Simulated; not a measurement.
# C2H5NSe: reading failed and doubtful runs

Aim: try 3 inputs for C2H5NSe as typed, read how each ends, and find what has to change.

Program: an electronic-structure code, Gaussian basis. Level of theory: the settings change from run to run. These are calculated values, not measurements.

## (1) The relaxed structure

The structure was relaxed beforehand with PBE0-D4 in a triple-zeta def2 set.

SMILES `CC(=N)[SeH]`, 9 atoms, charge 0, spin multiplicity 1.

Atoms are counted from 1 here; the program's logs count them from 0.

Bond lengths: C1–C2 1.492 Å, C1–H5 1.093 Å, C1–H6 1.093 Å, C1–H7 1.090 Å, C2–N3 1.258 Å, C2–Se4 1.939 Å, N3–H8 1.018 Å, Se4–H9 1.467 Å. Angles: C2–C1–H5 110.5°, C2–C1–H6 110.6°, C2–C1–H7 108.9°, H5–C1–H6 107.7°, H5–C1–H7 109.6°, H6–C1–H7 109.6°, C1–C2–N3 121.6°, C1–C2–Se4 116.1°, N3–C2–Se4 122.3°, C2–N3–H8 113.9°, C2–Se4–H9 96.2°.

## (2) Try 1

The input, in.yaml:

```yaml
crystal:
  periodic: [false, false, false]
  atoms:
    - {symbol: C, position_ang: [0.413108, 0.790973, -0.547586]}
    - {symbol: C, position_ang: [0.835816, -1.607352, -0.447543]}
    - {symbol: N, position_ang: [0.535816, -1.607352, -0.447543]}
    - {symbol: Se, position_ang: [-1.222297, -0.535141, 1.477798]}
    - {symbol: H, position_ang: [0.857808, 1.420940, 0.226336]}
    - {symbol: H, position_ang: [-0.473389, 1.305542, -0.925679]}
    - {symbol: H, position_ang: [1.127085, 0.650283, -1.358592]}
    - {symbol: H, position_ang: [0.204247, -2.448578, 0.020289]}
    - {symbol: H, position_ang: [-1.399899, 0.920517, 1.526876]}
basis:
  gaussian: {orbitals: cc-pVDZ}
total_charge: 1
magnetization: {spin_polarized: true, initial_magnetization: 1}
hamiltonian: {xc: {name: rPW86-PBE}, dispersion: d4, pseudopotentials: {relativity: none}}
output: {forces: true}
```

Launch:

```console
$ dft run in.yaml --threads 4 --pin off --events-out ev --progress --plain --max-ram 10444MiB
```

Log, shortened:

```text
Functional definition: rPW86-PBE
  name "rPW86-PBE"
  cite "Murray, Lee & Langreth, J. Chem. Theory Comput. 5, 2754 (2009) doi:10.1021/ct900365q"
  cite "Perdew, Burke & Ernzerhof, Phys. Rev. Lett. 77, 3865 (1996) doi:10.1103/PhysRevLett.77.3865"
  parent pbe
[...]
1232 factors; their error is unknown
[...]
mean field -68502.60935131 eV, -2517.4244609245 hartree, gradient 3.6e-6 eV, S^2 0.985454; 8 other end points of the search recorded, 0 dependent functions left out
[...]
reference -68502.60944228 eV, -2517.4244642674 hartree; 29, 28 occupied and 65, 66 virtual orbitals, 1232 factors
Total energy: -68502.79483753 eV, -2517.4312774171 hartree
Atom 0 at     0.413108     0.790973    -0.547586 Å, force    -1.330075     0.987424     1.200702 eV/Å
Atom 1 at     0.835816    -1.607352    -0.447543 Å, force  3643.707758     4.989398    -2.741721 eV/Å
Atom 2 at     0.535816    -1.607352    -0.447543 Å, force -3636.818579     6.163921    -3.451762 eV/Å
Atom 3 at    -1.222297    -0.535141     1.477798 Å, force     1.203103    -0.102084    -1.481100 eV/Å
Atom 4 at     0.857808     1.420940     0.226336 Å, force     0.213597    -0.079151     0.425767 eV/Å
Atom 5 at    -0.473389     1.305542    -0.925679 Å, force    -0.496714    -0.216005    -0.136879 eV/Å
Atom 6 at     1.127085     0.650283    -1.358592 Å, force     0.455809    -1.156456    -0.433041 eV/Å
Atom 7 at     0.204247    -2.448578     0.020289 Å, force    -6.825757   -11.072694     6.336189 eV/Å
Atom 8 at    -1.399899     0.920517     1.526876 Å, force    -0.109142     0.485647     0.281845 eV/Å
Dipole moment:     0.855465    -0.255776    -1.043534 e Å
```

Wall time 11 s (4 threads of Arm Neoverse V2, shared host).

What is wrong: It ended without an error, which proves nothing about the input. One atom was put on top of another. The shortest distance is 0.30 Å (C2–N3), against 1.02 Å in the relaxed molecule. It also asks for charge 1 and multiplicity 2, another species or state than the molecule above. Its energy is no property of the relaxed molecule. To mend it, restore the atom's position, and set charge and spin to those of the species named.

## (3) Try 2

The input, in.yaml:

```yaml
crystal:
  periodic: [false, false, false]
  atoms:
    - {symbol: C, position_ang: [0.413108, 0.790973, -0.547586]}
    - {symbol: C, position_ang: [0.046021, -0.543387, 0.011202]}
    - {symbol: N, position_ang: [0.535816, -1.607352, -0.447543]}
    - {symbol: Se, position_ang: [-1.222297, -0.535141, 1.477798]}
    - {symbol: H, position_ang: [0.857808, 1.420940, 0.226336]}
    - {symbol: H, position_ang: [-0.473389, 1.305542, -0.925679]}
    - {symbol: H, position_ang: [1.127085, 0.650283, -1.358592]}
    - {symbol: H, position_ang: [0.204247, -2.448578, 0.020289]}
    - {symbol: H, position_ang: [-1.399899, 0.920517, 1.526876]}
basis:
  gaussian: {orbitals: 6-31G, fitting: {mean_field: cc-pVTZ-jkfit}}
total_charge: 1
magnetization: {spin_polarized: true, initial_magnetization: 1}
hamiltonian: {xc: {name: B3LYP-D3}}
```

Same command.

Log:

```text
Error: YAML parse error: error: line 17 column 19: hamiltonian.xc: no functional is named "B3LYP-D3"; the names, which are not case-sensitive, are SVWN5, SPW92, PBE, PBE0, PBEsol, revPBE, revPBE0, RPBE, rPW86-PBE, HSE06, wPBEh, LC-wPBE, HISS, HF, BLYP, B3LYP, B3LYP5, BHLYP, CAM-B3LYP, r2SCAN, r2SCANh, r2SCAN0, r2SCAN50, B97, wB97, wB97X, wB97X-V, B97M-V, wB97M-V, B2PLYP, B2GP-PLYP, PBE0-DH, PBE-QIDH
  --> <input>:17:19
   |
15 | total_charge: 1
16 | magnetization: {spin_polarized: true, initial_magnetization: 1}
17 | hamiltonian: {xc: {name: B3LYP-D3}}
   |                   ^ hamiltonian.xc: no functional is named "B3LYP-D3"; the names, which are not case-sensitive, are SVWN5, SPW92, PBE, PBE0, PBEsol, revPBE, revPBE0, RPBE, rPW86-PBE, HSE06, wPBEh, LC-wPBE, HISS, HF, BLYP, B3LYP, B3LYP5, BHLYP, CAM-B3LYP, r2SCAN, r2SCANh, r2SCAN0, r2SCAN50, B97, wB97, wB97X, wB97X-V, B97M-V, wB97M-V, B2PLYP, B2GP-PLYP, PBE0-DH, PBE-QIDH
```

Run time: 0.05 s. Hardware: 4 threads of Arm Neoverse V2, shared host.

Diagnosis: The program refused the input. The method's name isn't one that the program takes here. It also asks for charge 1 and multiplicity 2, another species or state than the molecule above. To mend it, name a functional that the program knows, and set charge and spin to those of the species named.

## (4) Try 3

The input, in.yaml:

```yaml
crystal:
  periodic: [false, false, false]
  atoms:
    - {symbol: C, position_ang: [0.413108, 0.790973, -0.547586]}
    - {symbol: C, position_ang: [0.046021, -0.543387, 0.011202]}
    - {symbol: N, position_ang: [0.535816, -1.607352, -0.447543]}
    - {symbol: Se, position_ang: [-1.222297, -0.535141, 1.477798]}
    - {symbol: H, position_ang: [0.857808, 1.420940, 0.226336]}
    - {symbol: H, position_ang: [-0.473389, 1.305542, -0.925679]}
    - {symbol: H, position_ang: [1.127085, 0.650283, -1.358592]}
    - {symbol: H, position_ang: [0.204247, -2.448578, 0.020289]}
    - {symbol: H, position_ang: [-1.399899, 0.920517, 1.526876]}
basis:
  gaussian: {orbitals: cc-pVTZ-rifit}
total_charge: 1
magnetization: {spin_polarized: true, initial_magnetization: 1}
hamiltonian: {xc: {name: rPW86-PBE}}
```

The command is unchanged.

Log:

```text
Functional definition: rPW86-PBE
  name "rPW86-PBE"
  cite "Murray, Lee & Langreth, J. Chem. Theory Comput. 5, 2754 (2009) doi:10.1021/ct900365q"
  cite "Perdew, Burke & Ernzerhof, Phys. Rev. Lett. 77, 3865 (1996) doi:10.1103/PhysRevLett.77.3865"
  parent pbe
  exchange = rpw86_x
  correlation = pbe_c
1611 factors; their error is unknown
mean field evaluation 1: about -56559.6560 eV, gradient 5.7e1 eV
mean field evaluation 2: about -56414.0091 eV, gradient 1.5e2 eV
mean field evaluation 4: about -56563.0787 eV, gradient 4.9e1 eV
mean field evaluation 8: about -56574.1951 eV, gradient 1.1e1 eV
mean field evaluation 16: about -56575.0700 eV, gradient 2.2e-1 eV
mean field evaluation 32: about -56572.1284 eV, gradient 1.2e1 eV
mean field -56575.06726093 eV, -2079.0953738813 hartree, gradient 3.2e-5 eV, S^2 0.759757; 5 other end points of the search recorded, 0 dependent functions left out
reference -56575.06731361 eV, -2079.0953758171 hartree; 29, 28 occupied and 530, 531 virtual orbitals, 1611 factors
Total energy: -56575.06731361 eV, -2079.0953758171 hartree
```

Run time: 47 s. Hardware: 4 threads of Arm Neoverse V2, shared host; peak memory 3.3 GiB.

Diagnosis: It ended without an error, which proves nothing about the input. The set cc-pVTZ-rifit is made for fitting, not for orbitals. It also asks for charge 1 and multiplicity 2, another species or state than the molecule above. Its energy is that of an unsuitable basis. Cure: name an orbital basis such as cc-pVTZ, and keep the fitting set for the fitting key, and set charge and spin to those of the species named.

## (5) How the tries ended

| try | level | ended | cause | time |
| --- | --- | --- | --- | --- |
| 1 | rPW86-PBE/cc-pVDZ | converged | one atom was put on top of another | 11 s |
| 2 | B3LYP-D3/6-31G | refused | the method's name isn't one that the program takes here | 0.05 s |
| 3 | rPW86-PBE/cc-pVTZ-rifit | converged | the set cc-pVTZ-rifit is made for fitting, not for orbitals | 47 s |

2 converged, 1 refused. A refusal costs next to no computing time. The dangerous case is the input that converges on a wrong geometry, charge, spin, basis or grid: often only a look at the input shows it.
